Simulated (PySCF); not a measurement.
# C7H4F4: NMR shifts and electronic excitations in gas and solvents

Aim: compute the NMR shifts and electronic excitations of C7H4F4 (`Fc1cccc(C(F)(F)F)c1`), and see what a dielectric continuum does where one was used.

The runs use PySCF 2.14.0, with density-fitted response routines of our own; the level of theory stands in each step. All values are computed, except where a source is named. Atoms count from 0, in the outputs and in this text.

**The experiment to reproduce.**

G. Saielli, R. Bini, A. Bagno, Computational 19F NMR. 2. Organic compounds, RSC Adv. 2014, ESI (exp. from Berger-Braun-Kalinowski 1994 and Everett 1995) reports: ¹⁹F shift of F0 against CFCl3 (phase not stated) -111.3 ppm.

The runs below are set against these values where they give the same quantity.

## Step 1: Starting geometry

15 atoms, charge 0, multiplicity 1; geometry from: GFN2-xTB.

Bonds of the start (Å): F0–C1 1.34, C1–C2 1.38, C2–C3 1.38, C3–C4 1.38, C4–C5 1.39, C5–C6 1.50, C6–F7 1.35, C6–F8 1.34, C6–F9 1.34, C5–C10 1.39, C10–C1 1.38, C2–H11 1.08, C3–H12 1.08, C4–H13 1.08, C10–H14 1.08.

## Step 2: Optimising the geometry at PBE0-D3(BJ)/def2-SVP

Job settings and geometry (Å):

```
{"job": {"xc": "PBE0", "basis": "def2-SVP", "d3": "d3bj", "grid": 1, "kind": "geom"}, "charge": 0, "multiplicity": 1}
F     -1.871238     2.469661    -0.195937
C     -1.289088     1.262784    -0.116910
C     -2.085548     0.130992    -0.080839
C     -1.478423    -1.110166    -0.001903
C     -0.098460    -1.215264     0.043396
C      0.677247    -0.064238     0.005254
C      2.175010    -0.171341     0.092488
F      2.603619    -0.147394     1.369801
F      2.805520     0.832331    -0.532679
F      2.645005    -1.309898    -0.437072
C      0.091508     1.191199    -0.073160
H     -3.158713     0.232925    -0.115313
H     -2.084390    -2.001973     0.025062
H      0.377130    -2.181670     0.102025
H      0.686405     2.090043    -0.106125
```

Standard output:

```text
step   0  E = -667.36027657  max force = 0.016118
step   1  E = -667.36129783  max force = 0.006947
step   2  E = -667.36138324  max force = 0.002567
step   3  E = -667.36142856  max force = 0.001153
step   4  E = -667.36143516  max force = 0.000955
step   5  E = -667.36144934  max force = 0.000792
step   6  E = -667.36147911  max force = 0.002371
step   7  E = -667.36151913  max force = 0.002875
step   8  E = -667.36155407  max force = 0.001274
step   9  E = -667.36155350  max force = 0.000621
step  10  E = -667.36156249  max force = 0.000077
optimisation converged
```

Wall time 2.1 min (1 thread, shared host).

Step by step:

| step | energy from step 0 (eV) | largest force component (eV/Å) |
| --- | --- | --- |
| 0 | 0.0000 | 0.8288 |
| 1 | -0.0278 | 0.3572 |
| 2 | -0.0301 | 0.1320 |
| 3 | -0.0313 | 0.0593 |
| 4 | -0.0315 | 0.0491 |
| 5 | -0.0319 | 0.0407 |
| 6 | -0.0327 | 0.1219 |
| 7 | -0.0338 | 0.1478 |
| 8 | -0.0348 | 0.0655 |
| 9 | -0.0347 | 0.0319 |
| 10 | -0.0350 | 0.0040 |

Distances of close pairs at the start and the end, largest changes first:

| bond | before (Å) | after (Å) | change (Å) |
| --- | --- | --- | --- |
| C3–H12 | 1.079 | 1.092 | +0.014 |
| F0–C1 | 1.342 | 1.329 | -0.013 |
| C2–H11 | 1.079 | 1.091 | +0.013 |
| C4–H13 | 1.079 | 1.091 | +0.013 |
| C10–H14 | 1.078 | 1.090 | +0.012 |
| C6–F7 | 1.348 | 1.337 | -0.010 |
| C2–C3 | 1.384 | 1.394 | +0.010 |
| C4–C5 | 1.389 | 1.397 | +0.008 |

The final coordinates are the input of the step that follows.

| at the end point | value |
| --- | --- |
| point group (found at 0.08 Å tolerance) | C1 |
| rotational constants (GHz, main isotopes) | 2.129, 0.728, 0.599 |
| dipole moment (D) | 2.16 |

## Step 3: Nuclear shieldings: PBE0/pcSseg-1 in benzene

Job settings and geometry (Å):

```
{"job": {"kind": "nmr", "xc": "PBE0", "basis": "pcSseg-1", "solvent": "benzene", "pop": true}, "charge": 0, "multiplicity": 1}
F     -1.710582     2.587775    -0.008916
C     -1.210801     1.356407    -0.004253
C     -2.077111     0.270840     0.024842
C     -1.541930    -1.016161     0.025071
C     -0.163509    -1.208807    -0.002844
C      0.684931    -0.099759    -0.028029
C      2.174562    -0.313051    -0.013438
F      2.592770    -0.711650     1.192444
F      2.843146     0.800935    -0.317756
F      2.540861    -1.256590    -0.885243
C      0.168516     1.193300    -0.030802
H     -3.154007     0.447160     0.044470
H     -2.212053    -1.878205     0.045002
H      0.255322    -2.216594    -0.008576
H      0.818904     2.067870    -0.057401
```

With the program's defaults for keys left out, this is: GIAO PBE0/pcSseg-1 NMR shielding, non-relativistic, IEF-PCM benzene.

Standard output:

```text
coarse grid: 14432 points
cycle   1  E = -667.5419734205  dE =  2.076e+00  |g| = 9.541e-01  |ddm| = 3.888e+00
cycle   2  E = -667.4011436506  dE =  1.408e-01  |g| = 1.376e+00  |ddm| = 1.394e+00
cycle   3  E = -667.6962166722  dE = -2.951e-01  |g| = 8.275e-02  |ddm| = 8.485e-01
cycle   4  E = -667.6970503036  dE = -8.336e-04  |g| = 5.685e-02  |ddm| = 1.218e-01
cycle   5  E = -667.6978509116  dE = -8.006e-04  |g| = 1.236e-02  |ddm| = 5.790e-02
cycle   6  E = -667.6978870527  dE = -3.614e-05  |g| = 3.297e-03  |ddm| = 1.354e-02
cycle   7  E = -667.6978896402  dE = -2.588e-06  |g| = 7.775e-04  |ddm| = 3.418e-03
final grid: 146360 points
cycle   8  E = -667.7860968656  dE = -5.084e-05  |g| = 7.385e-03  |ddm| = 4.912e-02
cycle   9  E = -667.7860907156  dE =  6.150e-06  |g| = 9.887e-03  |ddm| = 1.576e-02
cycle  10  E = -667.7861091473  dE = -1.843e-05  |g| = 1.032e-03  |ddm| = 8.662e-03
cycle  11  E = -667.7861093254  dE = -1.781e-07  |g| = 2.162e-04  |ddm| = 1.079e-03
cycle  12  E = -667.7861093321  dE = -6.697e-09  |g| = 7.275e-05  |ddm| = 2.596e-04
cycle  13  E = -667.7861093329  dE = -7.738e-10  |g| = 2.149e-05  |ddm| = 7.827e-05
converged SCF energy = -667.7861093329

GIAO shielding tensors (ppm)
atom      isotropic    diamagn.    paramagn.     s11        s22        s33       span
  0 F      289.003     476.942    -187.939    212.029    287.094    367.886    155.857
  1 C       14.658     253.286    -238.628    -73.228     30.001     87.201    160.429
  2 C       59.985     256.356    -196.371    -26.698     39.577    167.076    193.774
  3 C       47.411     255.258    -207.847    -59.160     26.355    175.039    234.199
  4 C       57.038     249.594    -192.557    -45.641     36.354    180.400    226.041
  5 C       45.489     266.604    -221.114    -45.768     29.284    152.951    198.719
  6 C       55.930     241.422    -185.492     50.510     53.464     63.816     13.306
  7 F      240.125     473.238    -233.113    161.885    234.986    323.504    161.619
  8 F      271.189     473.280    -202.091    195.635    269.621    348.312    152.678
  9 F      253.887     473.423    -219.536    181.516    240.942    339.202    157.686
 10 C       66.150     251.255    -185.105    -15.870     44.506    169.812    185.682
 11 H       23.771      28.662      -4.892     20.203     24.528     26.581      6.378
 12 H       23.475      29.495      -6.021     19.847     24.458     26.119      6.272
 13 H       23.574      30.773      -7.198     19.413     22.829     28.481      9.067
 14 H       23.646      30.663      -7.017     18.874     23.018     29.048     10.174
```

Wall time 29 s (1 thread, shared host).

The references, computed at this level on geometries of the same kind, shield at (ppm): ¹H TMS 31.25, ¹³C TMS 184.9, ¹⁹F CFCl3 178.7. Their shielding less the atom's gives the shift. The references are single molecules in the same continuum, so shifts against H2O, NH3, PH3, H3PO4 or CFCl3 are not on the usual liquid scales and can be off by tens of ppm. Atoms listed in one row are averaged.

| atoms | environment | σ (ppm) | δ (ppm) | measured |
| --- | --- | --- | --- | --- |
| C1 | aromatic carbon bearing fluorine | 14.7 | 170.2 | – |
| C5 | substituted aromatic carbon | 45.5 | 139.4 | – |
| C3 | aromatic CH | 47.4 | 137.5 | – |
| C6 | CF3 carbon | 55.9 | 128.9 | – |
| C4 | aromatic CH | 57.0 | 127.8 | – |
| C2 | aromatic CH | 60.0 | 124.9 | – |
| C10 | aromatic CH | 66.1 | 118.7 | – |
| H12 | hydrogen on an aromatic CH | 23.47 | 7.78 | – |
| H13 | hydrogen on an aromatic CH | 23.57 | 7.68 | – |
| H14 | hydrogen on an aromatic CH | 23.65 | 7.61 | – |
| H11 | hydrogen on an aromatic CH | 23.77 | 7.48 | – |
| F7, F8, F9 | fluorine of a CF3 group | 255.1 | -76.3 | – |
| F0 | aryl fluorine | 289.0 | -110.3 | -111.3 |

Measured values: G. Saielli, R. Bini, A. Bagno, Computational 19F NMR. 2. Organic compounds, RSC Adv. 2014, ESI (exp. from Berger-Braun-Kalinowski 1994 and Everett 1995), against CFCl3.

Charges from the same density, by scheme (e):

| atoms | Mulliken | IAO | Hirshfeld | ESP fit |
| --- | --- | --- | --- | --- |
| F0 | -0.27 | -0.26 | -0.08 | -0.20 |
| C1 | 0.33 | 0.30 | 0.09 | 0.42 |
| C2 | -0.14 | -0.18 | -0.06 | -0.34 |
| C3 | -0.08 | -0.13 | -0.03 | -0.04 |
| C4 | 0.04 | -0.15 | -0.05 | -0.28 |
| C5 | -0.46 | -0.06 | -0.04 | 0.03 |
| C6 | 0.94 | 0.81 | 0.26 | 0.56 |
| F7, F8, F9 | -0.27 | -0.28 | -0.09 | -0.19 |
| C10 | -0.04 | -0.19 | -0.07 | -0.33 |

Mayer bond orders: F0–C1 0.89, C1–C2 1.44, C2–C3 1.41, C3–C4 1.44, C4–C5 1.37, C5–C6 1.00, C6–F7 1.01, C6–F8 0.99, C6–F9 1.00, C5–C10 1.36, C10–C1 1.41.

Ring of atoms C1, C2, C3, C4, C5, C10: NICS(0) -10.7, NICS(1) -11.6, NICS(1)zz -28.0 ppm (means of both faces).

## Step 4: NMR shieldings: PBE0/pcSseg-1 in chloroform

Settings changed since step 3:

```diff
@@ -1,2 +1,2 @@
-{"job": {"kind": "nmr", "xc": "PBE0", "basis": "pcSseg-1", "solvent": "benzene", "pop": true}, "charge": 0, "multiplicity": 1}
+{"job": {"kind": "nmr", "xc": "PBE0", "basis": "pcSseg-1", "solvent": "chloroform", "pop": false}, "charge": 0, "multiplicity": 1}
 F     -1.710582     2.587775    -0.008916
```

Level: GIAO PBE0/pcSseg-1 NMR shielding, non-relativistic, IEF-PCM chloroform.

Standard output:

```text
coarse grid: 14432 points
cycle   1  E = -667.5442418020  dE =  2.073e+00  |g| = 9.515e-01  |ddm| = 3.888e+00
cycle   2  E = -667.4068617462  dE =  1.374e-01  |g| = 1.366e+00  |ddm| = 1.378e+00
cycle   3  E = -667.6979473585  dE = -2.911e-01  |g| = 7.798e-02  |ddm| = 8.328e-01
cycle   4  E = -667.6986896711  dE = -7.423e-04  |g| = 5.282e-02  |ddm| = 1.108e-01
cycle   5  E = -667.6993664727  dE = -6.768e-04  |g| = 1.134e-02  |ddm| = 5.273e-02
cycle   6  E = -667.6993966597  dE = -3.019e-05  |g| = 3.150e-03  |ddm| = 1.222e-02
cycle   7  E = -667.6993990327  dE = -2.373e-06  |g| = 7.006e-04  |ddm| = 3.203e-03
final grid: 146360 points
cycle   8  E = -667.7875980812  dE = -5.113e-05  |g| = 7.307e-03  |ddm| = 4.935e-02
cycle   9  E = -667.7875926631  dE =  5.418e-06  |g| = 9.644e-03  |ddm| = 1.523e-02
cycle  10  E = -667.7876101379  dE = -1.747e-05  |g| = 1.026e-03  |ddm| = 8.275e-03
cycle  11  E = -667.7876103132  dE = -1.753e-07  |g| = 2.091e-04  |ddm| = 1.050e-03
cycle  12  E = -667.7876103194  dE = -6.224e-09  |g| = 7.191e-05  |ddm| = 2.489e-04
cycle  13  E = -667.7876103202  dE = -7.667e-10  |g| = 2.111e-05  |ddm| = 7.513e-05
converged SCF energy = -667.7876103202

GIAO shielding tensors (ppm)
atom      isotropic    diamagn.    paramagn.     s11        s22        s33       span
  0 F      290.656     477.088    -186.432    214.611    288.808    368.550    153.939
  1 C       14.739     253.435    -238.696    -73.255     30.601     86.870    160.125
  2 C       59.555     256.282    -196.727    -27.096     38.313    167.447    194.543
  3 C       46.987     255.126    -208.140    -59.435     24.927    175.468    234.903
  4 C       56.807     249.475    -192.668    -45.851     35.450    180.822    226.673
  5 C       45.878     266.802    -220.924    -45.380     30.248    152.766    198.146
  6 C       55.822     241.545    -185.723     50.609     53.293     63.563     12.953
  7 F      240.910     473.332    -232.422    162.721    235.764    324.245    161.523
  8 F      271.353     473.303    -201.950    195.693    269.972    348.393    152.700
  9 F      254.332     473.465    -219.133    181.925    241.490    339.582    157.657
 10 C       66.146     251.177    -185.031    -15.694     43.970    170.161    185.855
 11 H       23.674      28.569      -4.895     20.080     24.445     26.496      6.416
 12 H       23.376      29.397      -6.022     19.720     24.392     26.015      6.296
 13 H       23.499      30.708      -7.209     19.319     22.772     28.407      9.089
 14 H       23.591      30.590      -6.999     18.785     22.999     28.989     10.204
```

It took 29 s on 1 thread, shared host.

This run: δ C1 170.4, C5 139.3, C3 138.2, C6 129.3, H12 7.87, H13 7.75 ppm.

## Step 5: Nuclear shieldings: WP04/pcSseg-1 in chloroform

Settings changed since step 4:

```diff
@@ -1,2 +1,2 @@
-{"job": {"kind": "nmr", "xc": "PBE0", "basis": "pcSseg-1", "solvent": "chloroform", "pop": false}, "charge": 0, "multiplicity": 1}
+{"job": {"kind": "nmr", "xc": "WP04", "basis": "pcSseg-1", "solvent": "chloroform", "pop": false}, "charge": 0, "multiplicity": 1}
 F     -1.710582     2.587775    -0.008916
```

Method: GIAO WP04/pcSseg-1 NMR shielding, non-relativistic, IEF-PCM chloroform.

Standard output:

```text
coarse grid: 14432 points
cycle   1  E = -681.1884814669  dE =  1.932e+00  |g| = 1.457e+00  |ddm| = 4.042e+00
cycle   2  E = -680.7204936173  dE =  4.680e-01  |g| = 2.294e+00  |ddm| = 2.231e+00
cycle   3  E = -681.5000428463  dE = -7.795e-01  |g| = 1.791e-01  |ddm| = 1.459e+00
cycle   4  E = -681.5058708625  dE = -5.828e-03  |g| = 9.343e-02  |ddm| = 2.445e-01
cycle   5  E = -681.5079426073  dE = -2.072e-03  |g| = 3.324e-02  |ddm| = 1.026e-01
cycle   6  E = -681.5082260647  dE = -2.835e-04  |g| = 6.571e-03  |ddm| = 3.074e-02
cycle   7  E = -681.5082358333  dE = -9.769e-06  |g| = 2.374e-03  |ddm| = 7.119e-03
final grid: 146360 points
cycle   8  E = -681.6318302101  dE = -7.584e-05  |g| = 1.072e-02  |ddm| = 6.784e-02
cycle   9  E = -681.6318018119  dE =  2.840e-05  |g| = 1.671e-02  |ddm| = 2.164e-02
cycle  10  E = -681.6318529273  dE = -5.112e-05  |g| = 1.338e-03  |ddm| = 1.327e-02
cycle  11  E = -681.6318532675  dE = -3.402e-07  |g| = 3.325e-04  |ddm| = 1.412e-03
cycle  12  E = -681.6318532819  dE = -1.443e-08  |g| = 1.888e-04  |ddm| = 3.934e-04
cycle  13  E = -681.6318532906  dE = -8.679e-09  |g| = 3.999e-05  |ddm| = 1.842e-04
cycle  14  E = -681.6318532910  dE = -3.899e-10  |g| = 9.767e-06  |ddm| = 4.533e-05
converged SCF energy = -681.6318532910

GIAO shielding tensors (ppm)
atom      isotropic    diamagn.    paramagn.     s11        s22        s33       span
  0 F      294.478     480.947    -186.469    219.778    300.857    362.799    143.021
  1 C        1.766     255.818    -254.052    -84.039     16.978     72.358    156.397
  2 C       46.691     256.740    -210.049    -40.054     24.734    155.392    195.446
  3 C       35.689     256.001    -220.311    -70.797     15.525    162.340    233.137
  4 C       43.412     251.205    -207.793    -59.296     22.310    167.223    226.519
  5 C       34.600     265.935    -231.335    -56.279     22.093    137.985    194.264
  6 C       38.691     244.864    -206.173     34.186     37.027     44.861     10.676
  7 F      240.378     476.045    -235.667    157.519    229.257    334.359    176.840
  8 F      268.043     475.717    -207.674    187.189    262.136    354.804    167.615
  9 F      252.507     475.899    -223.392    174.769    234.919    347.832    173.063
 10 C       52.846     252.734    -199.888    -28.778     29.419    157.896    186.674
 11 H       24.217      28.634      -4.417     20.698     24.729     27.224      6.527
 12 H       23.986      29.772      -5.786     20.481     24.715     26.763      6.282
 13 H       24.049      31.571      -7.523     19.983     23.127     29.037      9.054
 14 H       24.112      31.386      -7.275     19.408     23.319     29.610     10.202
```

Run time: 28 s. Hardware: 1 thread, shared host.

Key values: δ C1 171.4, C5 138.5, C3 137.4, C6 134.4, H12 7.56, H13 7.50 ppm.

## Step 6: NMR shieldings: wB97X-D/pcSseg-1 in chloroform

Settings changed since step 5:

```diff
@@ -1,2 +1,2 @@
-{"job": {"kind": "nmr", "xc": "WP04", "basis": "pcSseg-1", "solvent": "chloroform", "pop": false}, "charge": 0, "multiplicity": 1}
+{"job": {"kind": "nmr", "xc": "wB97X-D", "basis": "pcSseg-1", "solvent": "chloroform", "pop": false}, "charge": 0, "multiplicity": 1}
 F     -1.710582     2.587775    -0.008916
```

Method: GIAO wB97X-D/pcSseg-1 NMR shielding, non-relativistic, IEF-PCM chloroform.

Standard output:

```text
coarse grid: 14432 points
cycle   1  E = -667.9837294115  dE =  2.417e+00  |g| = 1.040e+00  |ddm| = 3.844e+00
cycle   2  E = -667.9732154656  dE =  1.051e-02  |g| = 1.182e+00  |ddm| = 1.246e+00
cycle   3  E = -668.1772709499  dE = -2.041e-01  |g| = 6.470e-02  |ddm| = 6.444e-01
cycle   4  E = -668.1779759395  dE = -7.050e-04  |g| = 3.169e-02  |ddm| = 7.852e-02
cycle   5  E = -668.1781952623  dE = -2.193e-04  |g| = 7.562e-03  |ddm| = 3.754e-02
cycle   6  E = -668.1782098259  dE = -1.456e-05  |g| = 2.034e-03  |ddm| = 8.358e-03
cycle   7  E = -668.1782110773  dE = -1.251e-06  |g| = 5.762e-04  |ddm| = 2.771e-03
final grid: 146360 points
cycle   8  E = -668.2684471004  dE = -2.105e-04  |g| = 8.735e-03  |ddm| = 6.579e-02
cycle   9  E = -668.2684492739  dE = -2.173e-06  |g| = 8.378e-03  |ddm| = 1.438e-02
cycle  10  E = -668.2684583649  dE = -9.091e-06  |g| = 8.199e-04  |ddm| = 5.381e-03
cycle  11  E = -668.2684584752  dE = -1.103e-07  |g| = 3.597e-04  |ddm| = 1.101e-03
cycle  12  E = -668.2684584986  dE = -2.332e-08  |g| = 6.004e-05  |ddm| = 3.891e-04
cycle  13  E = -668.2684584995  dE = -9.402e-10  |g| = 2.316e-05  |ddm| = 9.172e-05
converged SCF energy = -668.2684584995

GIAO shielding tensors (ppm)
atom      isotropic    diamagn.    paramagn.     s11        s22        s33       span
  0 F      299.276     477.278    -178.002    226.244    299.082    372.502    146.257
  1 C       13.653     253.983    -240.330    -77.177     31.361     86.776    163.954
  2 C       58.364     256.897    -198.533    -29.862     37.532    167.421    197.283
  3 C       45.890     255.618    -209.728    -62.664     24.406    175.928    238.591
  4 C       55.542     250.380    -194.838    -48.954     34.781    180.798    229.751
  5 C       44.402     266.966    -222.564    -48.987     29.913    152.280    201.267
  6 C       55.973     242.001    -186.028     50.984     53.240     63.694     12.710
  7 F      244.359     473.575    -229.216    165.638    239.202    328.236    162.598
  8 F      273.684     473.548    -199.864    197.285    272.372    351.395    154.111
  9 F      257.199     473.714    -216.515    184.027    244.705    342.863    158.836
 10 C       64.877     252.259    -187.381    -18.301     43.037    169.896    188.196
 11 H       23.759      28.559      -4.800     20.177     24.499     26.599      6.422
 12 H       23.474      29.439      -5.965     19.870     24.448     26.104      6.234
 13 H       23.585      30.796      -7.211     19.431     22.834     28.490      9.059
 14 H       23.661      30.645      -6.984     18.862     23.052     29.069     10.207
```

It took 34 s on 1 thread, shared host.

In short: δ C1 171.6, C5 140.9, C3 139.4, C4 129.7, H12 7.89, H13 7.78 ppm.

## Step 7: Excited states and response: wB97X-D/def2-SVPD

Settings changed since step 6:

```diff
@@ -1,2 +1,2 @@
-{"job": {"kind": "nmr", "xc": "wB97X-D", "basis": "pcSseg-1", "solvent": "chloroform", "pop": false}, "charge": 0, "multiplicity": 1}
+{"job": {"kind": "uv", "xc": "wB97X-D", "basis": "def2-SVPD", "dynamic": true, "nstates": 6, "ntriplets": 0}, "charge": 0, "multiplicity": 1}
 F     -1.710582     2.587775    -0.008916
```

Level: TDDFT wB97X-D/def2-SVPD, vertical, gas phase, core orbitals frozen in the response.

Standard output:

```text
coarse grid: 14432 points
cycle   1  E = -667.5896565257  dE =  2.332e+00  |g| = 9.869e-01  |ddm| = 9.971e+00
cycle   2  E = -667.5813601490  dE =  8.296e-03  |g| = 1.106e+00  |ddm| = 3.316e+00
cycle   3  E = -667.7738198493  dE = -1.925e-01  |g| = 7.330e-02  |ddm| = 1.872e+00
cycle   4  E = -667.7747129535  dE = -8.931e-04  |g| = 3.432e-02  |ddm| = 2.642e-01
cycle   5  E = -667.7749872355  dE = -2.743e-04  |g| = 9.272e-03  |ddm| = 1.496e-01
cycle   6  E = -667.7750085604  dE = -2.132e-05  |g| = 2.262e-03  |ddm| = 3.461e-02
cycle   7  E = -667.7750100146  dE = -1.454e-06  |g| = 6.028e-04  |ddm| = 1.061e-02
final grid: 146360 points
cycle   8  E = -667.8630936553  dE = -1.614e-04  |g| = 8.816e-03  |ddm| = 3.761e-01
cycle   9  E = -667.8630958794  dE = -2.224e-06  |g| = 9.248e-03  |ddm| = 4.680e-02
cycle  10  E = -667.8631083237  dE = -1.244e-05  |g| = 7.253e-04  |ddm| = 1.229e-02
cycle  11  E = -667.8631084321  dE = -1.084e-07  |g| = 4.301e-04  |ddm| = 4.441e-03
cycle  12  E = -667.8631084694  dE = -3.726e-08  |g| = 8.747e-05  |ddm| = 1.880e-03
cycle  13  E = -667.8631084715  dE = -2.077e-09  |g| = 2.927e-05  |ddm| = 3.933e-04
cycle  14  E = -667.8631084718  dE = -3.831e-10  |g| = 9.056e-06  |ddm| = 1.637e-04
converged SCF energy = -667.8631084718

Static polarisability (au): isotropic 81.093, principal 53.468 89.819 99.993

Singlet excitations
state   eV       nm        f      main configurations
  1   5.3548    231.5   0.02314   H->L 0.68, H-1->L+1 0.25
  2   6.1611    201.2   0.00975   H->L+1 0.47, H-1->L 0.45
  3   7.0897    174.9   0.64175   H-1->L 0.49, H->L+1 0.47
  4   7.1640    173.1   0.54120   H-1->L+1 0.72, H->L 0.24
  5   7.7603    159.8   0.00020   H->L+2 0.81
  6   7.8318    158.3   0.00534   H-2->L 0.95
```

Wall time 68 s (1 thread, shared host).

The orbitals next to the gap, with their largest atomic shares:

| orbital | eV | atoms |
| --- | --- | --- |
| HOMO−3 | -13.05 | C4 16 %, C5 15 %, C3 15 % |
| HOMO−2 | -12.38 | F0 12 %, C1 11 %, C3 11 % |
| HOMO−1 | -10.04 | C2 21 %, C3 20 %, C5 20 % |
| HOMO | -9.55 | C4 23 %, C1 20 %, C10 11 % |
| LUMO | 0.44 | C5 21 %, C2 20 %, C10 15 % |
| LUMO+1 | 0.93 | C4 21 %, C1 19 %, C3 18 % |
| LUMO+2 | 2.26 | C3 16 %, C4 11 %, C2 11 % |

With each of the 6 states as a Gaussian band of 0.4 eV half-width at 1/e, the curve within the window shown has maxima at 231 nm (ε 940), 174 nm (ε 47,000) L/(mol cm). Beyond the last state computed it falls off for lack of states. The curve at chosen wavelengths:

```csv
nm,ε (L/mol/cm)
152,219
156,1141
161,7358
165,20660
169,37871
174,47413
178,39226
182,24473
187,9711
191,3803
195,1444
200,616
204,460
208,411
212,426
217,548
221,701
225,848
230,942
234,914
238,807
243,610
247,446
251,304
256,172
260,103
```

Ground-state properties from the same run:

| property | computed |
| --- | --- |
| dipole moment (D) | 2.36 |
| polarisability (Å³) | 12.02 |
| HOMO–LUMO gap (eV) | 9.99 |
| −ε(HOMO) (eV) | 9.55 |
| C6 with itself (au) | 2854 |

(Continued in part 2 of 2.)
